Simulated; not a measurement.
# Ionisation of Hf: one atom, several choices of exchange strength α

How much does the choice of exchange strength α matter for taking an electron from Hf? Both Hf ([Xe] 4f14 5d2 6s2) and Hf⁺ ([Xe] 4f14 5d1 6s2) are run for each choice.

The numbers are computed with a radial shooting solver on a logarithmic mesh, Libxc functionals (Dirac Kohn-Sham, spin-unpolarised, spherical densities, finite nucleus; open shells fill j = l - 1/2 first), except any that are marked as measured or tabulated.

**Measured values to compare with.**

From NIST Atomic Spectra Database: ionisation energy of Hf 6.82507 eV.

The results are compared with them further down.

## 1. The system

```
element       : hafnium (Z = 72)
charge        : 0
electrons     : 72
configuration : [Xe] 4f14 5d2 6s2
ion           : Hf⁺, [Xe] 4f14 5d1 6s2
choices       : α = 0.581; α = 0.667; α = 0.942; α = 0.948; α = 1.037
```

In the logs a row gives level, spin channel, occupation and eigenvalue; Etot, Ekin, Encl (electron-nucleus), Eh (Hartree) and Exc are energies, all in hartree; err is the last residual, it the number of iterations.

## 2. α = 0.581: Hf

The run's settings:

```text
Z 72
configuration [Xe] 4f14 5d2 6s2
relativity Dirac
functional xalpha 0.581
spin unpolarised
j_filling energy
nucleus finite rms 5.347 fm
c 137.035999084
```

What it wrote:

```text
1s1/2   1   2.0000       -2389.68676447
2s1/2   1   2.0000        -407.92851424
2p1/2   1   2.0000        -389.65314639
2p3/2   1   4.0000        -346.05180494
3s1/2   1   2.0000         -92.73599795
3p1/2   1   2.0000         -84.62401286
3p3/2   1   4.0000         -75.29733200
3d3/2   1   4.0000         -61.50574981
3d5/2   1   6.0000         -59.47325248
4s1/2   1   2.0000         -18.53969612
4p1/2   1   2.0000         -15.22467269
4p3/2   1   4.0000         -13.08199465
4d3/2   1   4.0000          -7.62575141
4d5/2   1   6.0000          -7.23448378
4f5/2   1   6.0000          -0.51881422
4f7/2   1   8.0000          -0.45612951
5s1/2   1   2.0000          -2.35581246
5p1/2   1   2.0000          -1.42036122
5p3/2   1   4.0000          -1.13749569
5d3/2   1   2.0000          -0.05144716
5d5/2   1   0.0000          -0.03711695
6s1/2   1   2.0000          -0.14383308
Etot -15041.597607761843
Ekin 16820.46200008044
Encl -37503.31599164952
Eh 5895.962163572094
Exc -254.7057797648551
err 9.388022559799965e-09
it 16
```

Highest occupied level: 5d3/2 at -1.400 eV.

Sizes of the orbitals, from the radial functions (bohr):

```
level  occupation  energy (eV)     <r>  outermost maximum (interpolated)  90 % within  nodes
5s1/2           2      -64.105   1.141                              1.02         1.65      4
5p1/2           2      -38.650   1.276                              1.10         1.88      3
5p3/2           4      -30.953   1.391                              1.19         2.05      3
4f5/2           6      -14.118  0.6807                             0.453         1.16      0
4f7/2           8      -12.412  0.6946                             0.458         1.18      0
6s1/2           2       -3.914   3.570                              2.93         5.37      5
5d3/2           2       -1.400   2.652                              1.71         4.52      2
5d5/2           0       -1.010   2.854                              1.79         4.92      2
```

Radial density 4πr²ρ:

```
r (bohr)  4πr²ρ (e/bohr)
0.000949           6.367
 0.00151           12.96
 0.00240           25.12
 0.00382           45.12
 0.00607           71.97
 0.00966           95.75
  0.0154           99.76
  0.0244           89.58
  0.0388           107.7
  0.0618           129.9
  0.0983           101.6
   0.156           118.2
   0.249           73.73
   0.395           67.84
   0.629           45.01
   1.000           17.18
    1.59           6.600
    2.53           1.766
    4.02          0.7072
    6.40          0.1100
```

## 3. α = 0.581: Hf⁺

Settings, as their differences from step 2:

```diff
@@ -1,3 +1,3 @@
 Z 72
-configuration [Xe] 4f14 5d2 6s2
+configuration [Xe] 4f14 5d1 6s2
 relativity Dirac
```

What it wrote:

```text
1s1/2   1   2.0000       -2390.00834317
2s1/2   1   2.0000        -408.25220101
2p1/2   1   2.0000        -389.97673228
2p3/2   1   4.0000        -346.37548295
3s1/2   1   2.0000         -93.05795450
3p1/2   1   2.0000         -84.94604376
3p3/2   1   4.0000         -75.61928470
3d3/2   1   4.0000         -61.82811567
3d5/2   1   6.0000         -59.79557033
4s1/2   1   2.0000         -18.86210399
4p1/2   1   2.0000         -15.54715359
4p3/2   1   4.0000         -13.40469183
4d3/2   1   4.0000          -7.94870427
4d5/2   1   6.0000          -7.55751764
4f5/2   1   6.0000          -0.84174566
4f7/2   1   8.0000          -0.77900380
5s1/2   1   2.0000          -2.67928258
5p1/2   1   2.0000          -1.74084379
5p3/2   1   4.0000          -1.45503716
5d3/2   1   1.0000          -0.33066500
5d5/2   1   0.0000          -0.31174668
6s1/2   1   2.0000          -0.38226636
Etot -15041.41437059599
Ekin 16820.348537791066
Encl -37480.33821709946
Eh 5873.089682324418
Exc -254.51437361201494
err 1.2878368316842937e-08
it 16
```

Δ-SCF with α = 0.581: 4.986 eV.

## 4. α = 0.667: Hf

The run's settings:

```text
Z 72
configuration [Xe] 4f14 5d2 6s2
relativity Dirac
functional xalpha 0.667
spin unpolarised
j_filling energy
nucleus finite rms 5.347 fm
c 137.035999084
```

What it wrote:

```text
1s1/2   1   2.0000       -2393.10503024
2s1/2   1   2.0000        -409.01035621
2p1/2   1   2.0000        -390.84969038
2p3/2   1   4.0000        -347.10225872
3s1/2   1   2.0000         -93.11972004
3p1/2   1   2.0000         -85.02954408
3p3/2   1   4.0000         -75.65793344
3d3/2   1   4.0000         -61.87977574
3d5/2   1   6.0000         -59.83392984
4s1/2   1   2.0000         -18.68485129
4p1/2   1   2.0000         -15.36811014
4p3/2   1   4.0000         -13.21503052
4d3/2   1   4.0000          -7.74545799
4d5/2   1   6.0000          -7.35114957
4f5/2   1   6.0000          -0.60014207
4f7/2   1   8.0000          -0.53604853
5s1/2   1   2.0000          -2.40677311
5p1/2   1   2.0000          -1.46583907
5p3/2   1   4.0000          -1.17895107
5d3/2   1   2.0000          -0.07348440
5d5/2   1   0.0000          -0.05778460
6s1/2   1   2.0000          -0.15822975
Etot -15079.351620779602
Ekin 16862.825657913734
Encl -37569.38942976303
Eh 5920.430448904095
Exc -293.21829783439847
err 2.202532632648668e-09
it 16
```

5d3/2 is the highest filled level (-2.000 eV).

## 5. α = 0.667: Hf⁺

Settings, as their differences from step 4:

```diff
@@ -1,3 +1,3 @@
 Z 72
-configuration [Xe] 4f14 5d2 6s2
+configuration [Xe] 4f14 5d1 6s2
 relativity Dirac
```

What it wrote:

```text
1s1/2   1   2.0000       -2393.44341300
2s1/2   1   2.0000        -409.35101244
2p1/2   1   2.0000        -391.19024998
2p3/2   1   4.0000        -347.44291349
3s1/2   1   2.0000         -93.45847760
3p1/2   1   2.0000         -85.36838324
3p3/2   1   4.0000         -75.99668650
3d3/2   1   4.0000         -62.21897558
3d5/2   1   6.0000         -60.17307693
4s1/2   1   2.0000         -19.02408984
4p1/2   1   2.0000         -15.70742685
4p3/2   1   4.0000         -13.55458355
4d3/2   1   4.0000          -8.08527517
4d5/2   1   6.0000          -7.69105231
4f5/2   1   6.0000          -0.93980311
4f7/2   1   8.0000          -0.87564506
5s1/2   1   2.0000          -2.74625308
5p1/2   1   2.0000          -1.80180374
5p3/2   1   4.0000          -1.51149605
5d3/2   1   1.0000          -0.36616227
5d5/2   1   0.0000          -0.34589396
6s1/2   1   2.0000          -0.40438802
Etot -15079.13900664835
Ekin 16862.68898131203
Encl -37545.219706987176
Eh 5896.374200725846
Exc -292.98248169904736
err 9.37410940737729e-09
it 16
```

α = 0.667 gives an ionisation energy of 5.786 eV.

## 6. α = 0.942: Hf

The run's settings:

```text
Z 72
configuration [Xe] 4f14 5d2 6s2
relativity Dirac
functional xalpha 0.942
spin unpolarised
j_filling energy
nucleus finite rms 5.347 fm
c 137.035999084
```

What it wrote:

```text
1s1/2   1   2.0000       -2404.08041055
2s1/2   1   2.0000        -412.50623836
2p1/2   1   2.0000        -394.71483145
2p3/2   1   4.0000        -350.49805504
3s1/2   1   2.0000         -94.38025436
3p1/2   1   2.0000         -86.36100681
3p3/2   1   4.0000         -76.84513061
3d3/2   1   4.0000         -63.11078501
3d5/2   1   6.0000         -61.02197066
4s1/2   1   2.0000         -19.18262248
4p1/2   1   2.0000         -15.86043135
4p3/2   1   4.0000         -13.67311475
4d3/2   1   4.0000          -8.16072125
4d5/2   1   6.0000          -7.75637603
4f5/2   1   6.0000          -0.89236760
4f7/2   1   8.0000          -0.82368012
5s1/2   1   2.0000          -2.58985896
5p1/2   1   2.0000          -1.63051361
5p3/2   1   4.0000          -1.32984706
5d3/2   1   2.0000          -0.16028265
5d5/2   1   0.0000          -0.14011865
6s1/2   1   2.0000          -0.21166334
Etot -15200.775930849639
Ekin 16999.09434792857
Encl -37779.70442274619
Eh 5997.58596999282
Exc -417.75182602484006
err 2.8220827607895726e-09
it 15
```

5d3/2 is the highest filled level (-4.362 eV).

## 7. α = 0.942: Hf⁺

Settings, as their differences from step 6:

```diff
@@ -1,3 +1,3 @@
 Z 72
-configuration [Xe] 4f14 5d2 6s2
+configuration [Xe] 4f14 5d1 6s2
 relativity Dirac
```

What it wrote:

```text
1s1/2   1   2.0000       -2404.46715487
2s1/2   1   2.0000        -412.89564876
2p1/2   1   2.0000        -395.10419069
2p3/2   1   4.0000        -350.88750458
3s1/2   1   2.0000         -94.76724803
3p1/2   1   2.0000         -86.74810618
3p3/2   1   4.0000         -77.23211810
3d3/2   1   4.0000         -63.49830925
3d5/2   1   6.0000         -61.40942755
4s1/2   1   2.0000         -19.57016230
4p1/2   1   2.0000         -16.24806167
4p3/2   1   4.0000         -14.06103989
4d3/2   1   4.0000          -8.54891226
4d5/2   1   6.0000          -8.14466181
4f5/2   1   6.0000          -1.27990552
4f7/2   1   8.0000          -1.21112840
5s1/2   1   2.0000          -2.97399160
5p1/2   1   2.0000          -2.00939037
5p3/2   1   4.0000          -1.70372059
5d3/2   1   1.0000          -0.49090098
5d5/2   1   0.0000          -0.46616794
6s1/2   1   2.0000          -0.47940685
Etot -15200.456139763408
Ekin 16998.868191795224
Encl -37752.1089035872
Eh 5970.136364404833
Exc -417.35179237626454
err 9.592720340958173e-09
it 16
```

Δ-SCF with α = 0.942: 8.702 eV.

## 8. α = 0.948: Hf

The run's settings:

```text
Z 72
configuration [Xe] 4f14 5d2 6s2
relativity Dirac
functional xalpha 0.948
spin unpolarised
j_filling energy
nucleus finite rms 5.347 fm
c 137.035999084
```

What it wrote:

```text
1s1/2   1   2.0000       -2404.32060104
2s1/2   1   2.0000        -412.58309658
2p1/2   1   2.0000        -394.79978850
2p3/2   1   4.0000        -350.57273438
3s1/2   1   2.0000         -94.40828972
3p1/2   1   2.0000         -86.39060993
3p3/2   1   4.0000         -76.87157588
3d3/2   1   4.0000         -63.13820124
3d5/2   1   6.0000         -61.04844453
4s1/2   1   2.0000         -19.19401387
4p1/2   1   2.0000         -15.87170481
4p3/2   1   4.0000         -13.68362423
4d3/2   1   4.0000          -8.17029377
4d5/2   1   6.0000          -7.76572418
4f5/2   1   6.0000          -0.89925319
4f7/2   1   8.0000          -0.83046394
5s1/2   1   2.0000          -2.59415852
5p1/2   1   2.0000          -1.63439822
5p3/2   1   4.0000          -1.33341638
5d3/2   1   2.0000          -0.16243071
5d5/2   1   0.0000          -0.14216743
6s1/2   1   2.0000          -0.21293609
Etot -15203.437022583785
Ekin 17002.081071701712
Encl -37784.279220676995
Eh 5999.253446765042
Exc -420.4923203735435
err 3.272161182855732e-09
it 15
```

The top filled level is 5d3/2, -4.420 eV.

## 9. α = 0.948: Hf⁺

Settings, as their differences from step 8:

```diff
@@ -1,3 +1,3 @@
 Z 72
-configuration [Xe] 4f14 5d2 6s2
+configuration [Xe] 4f14 5d1 6s2
 relativity Dirac
```

What it wrote:

```text
1s1/2   1   2.0000       -2404.70833108
2s1/2   1   2.0000        -412.97349910
2p1/2   1   2.0000        -395.19014139
2p3/2   1   4.0000        -350.96317723
3s1/2   1   2.0000         -94.79626461
3p1/2   1   2.0000         -86.77869106
3p3/2   1   4.0000         -77.25954456
3d3/2   1   4.0000         -63.52670834
3d5/2   1   6.0000         -61.43688396
4s1/2   1   2.0000         -19.58253581
4p1/2   1   2.0000         -16.26031744
4p3/2   1   4.0000         -14.07253285
4d3/2   1   4.0000          -8.55946786
4d5/2   1   6.0000          -8.15499316
4f5/2   1   6.0000          -1.28776251
4f7/2   1   8.0000          -1.21888305
5s1/2   1   2.0000          -2.97917707
5p1/2   1   2.0000          -2.01412257
5p3/2   1   4.0000          -1.70810237
5d3/2   1   1.0000          -0.49380723
5d5/2   1   0.0000          -0.46897441
6s1/2   1   2.0000          -0.48111413
Etot -15203.114679087044
Ekin 17001.85272388097
Encl -37756.61395689448
Eh 5971.734894609528
Exc -420.0883406830644
err 9.837111897608493e-09
it 16
```

Δ-SCF with α = 0.948: 8.771 eV.

## 10. α = 1.037: Hf

The run's settings:

```text
Z 72
configuration [Xe] 4f14 5d2 6s2
relativity Dirac
functional xalpha 1.037
spin unpolarised
j_filling energy
nucleus finite rms 5.347 fm
c 137.035999084
```

What it wrote:

```text
1s1/2   1   2.0000       -2407.88695474
2s1/2   1   2.0000        -413.72596616
2p1/2   1   2.0000        -396.06300344
2p3/2   1   4.0000        -351.68330799
3s1/2   1   2.0000         -94.82669029
3p1/2   1   2.0000         -86.83236715
3p3/2   1   4.0000         -77.26643975
3d3/2   1   4.0000         -63.54754343
3d5/2   1   6.0000         -61.44378369
4s1/2   1   2.0000         -19.36550222
4p1/2   1   2.0000         -16.04145004
4p3/2   1   4.0000         -13.84194983
4d3/2   1   4.0000          -8.31471126
4d5/2   1   6.0000          -7.90678636
4f5/2   1   6.0000          -1.00381565
4f7/2   1   8.0000          -0.93350904
5s1/2   1   2.0000          -2.65933402
5p1/2   1   2.0000          -1.69335974
5p3/2   1   4.0000          -1.38763158
5d3/2   1   2.0000          -0.19549100
5d5/2   1   0.0000          -0.17374490
6s1/2   1   2.0000          -0.23229665
Etot -15242.96904131671
Ekin 17046.452047560488
Encl -37852.07796662536
Eh 6023.916793919819
Exc -461.25991617165835
err 1.1976391676413408e-09
it 15
```

The top filled level is 5d3/2, -5.320 eV.

## 11. α = 1.037: Hf⁺

Settings, as their differences from step 10:

```diff
@@ -1,3 +1,3 @@
 Z 72
-configuration [Xe] 4f14 5d2 6s2
+configuration [Xe] 4f14 5d1 6s2
 relativity Dirac
```

What it wrote:

```text
1s1/2   1   2.0000       -2408.28902458
2s1/2   1   2.0000        -414.13079270
2p1/2   1   2.0000        -396.46780566
2p3/2   1   4.0000        -352.08819387
3s1/2   1   2.0000         -95.22892997
3p1/2   1   2.0000         -87.23472113
3p3/2   1   4.0000         -77.66867287
3d3/2   1   4.0000         -63.95033804
3d5/2   1   6.0000         -61.84650611
4s1/2   1   2.0000         -19.76829961
4p1/2   1   2.0000         -16.44434059
4p3/2   1   4.0000         -14.24515302
4d3/2   1   4.0000          -8.71817201
4d5/2   1   6.0000          -8.31034310
4f5/2   1   6.0000          -1.40643506
4f7/2   1   8.0000          -1.33602957
5s1/2   1   2.0000          -3.05712053
5p1/2   1   2.0000          -2.08528482
5p3/2   1   4.0000          -1.77399542
5d3/2   1   1.0000          -0.53781570
5d5/2   1   0.0000          -0.51149176
6s1/2   1   2.0000          -0.50678327
Etot -15242.60780771857
Ekin 17046.190059081066
Encl -37823.39850897537
Eh 5995.396293478435
Exc -460.7956513027016
err 2.0656928652913102e-09
it 17
```

Δ-SCF with α = 1.037: 9.830 eV.

## 12. All runs together

```
exchange strength α  E(Hf) (hartree)  Δ-SCF (eV)  −ε(HOMO) (eV)  <r> HOMO (bohr)  error (eV)
          α = 0.581      -15041.5976       4.986          1.400            2.652       -1.84
          α = 0.667      -15079.3516       5.786          2.000            2.518       -1.04
          α = 0.942      -15200.7759       8.702          4.362            2.214       +1.88
          α = 0.948      -15203.4370       8.771          4.420            2.208       +1.95
          α = 1.037      -15242.9690       9.830          5.320            2.135       +3.00
```

**Reading.** The NIST Atomic Spectra Database lists 6.825 eV (measured). The smallest miss is that of α = 0.667 (-1.04 eV), the largest that of α = 1.037 (+3.00 eV). The ionisation energies span 4.84 eV, the total energies of Hf 5480 eV: most of the change in the total cancels in the difference. α = 2/3 is LDA exchange; there is no correlation term. The tabulated value is met near α = 0.77. Spin polarisation and multiplet splitting are left out, so open shells lie too high by an amount that depends on their filling.

Run times: 10 timed runs behind this took 0.15 to 0.16 s of wall time each (median 0.16 s), on one thread (processor not recorded).
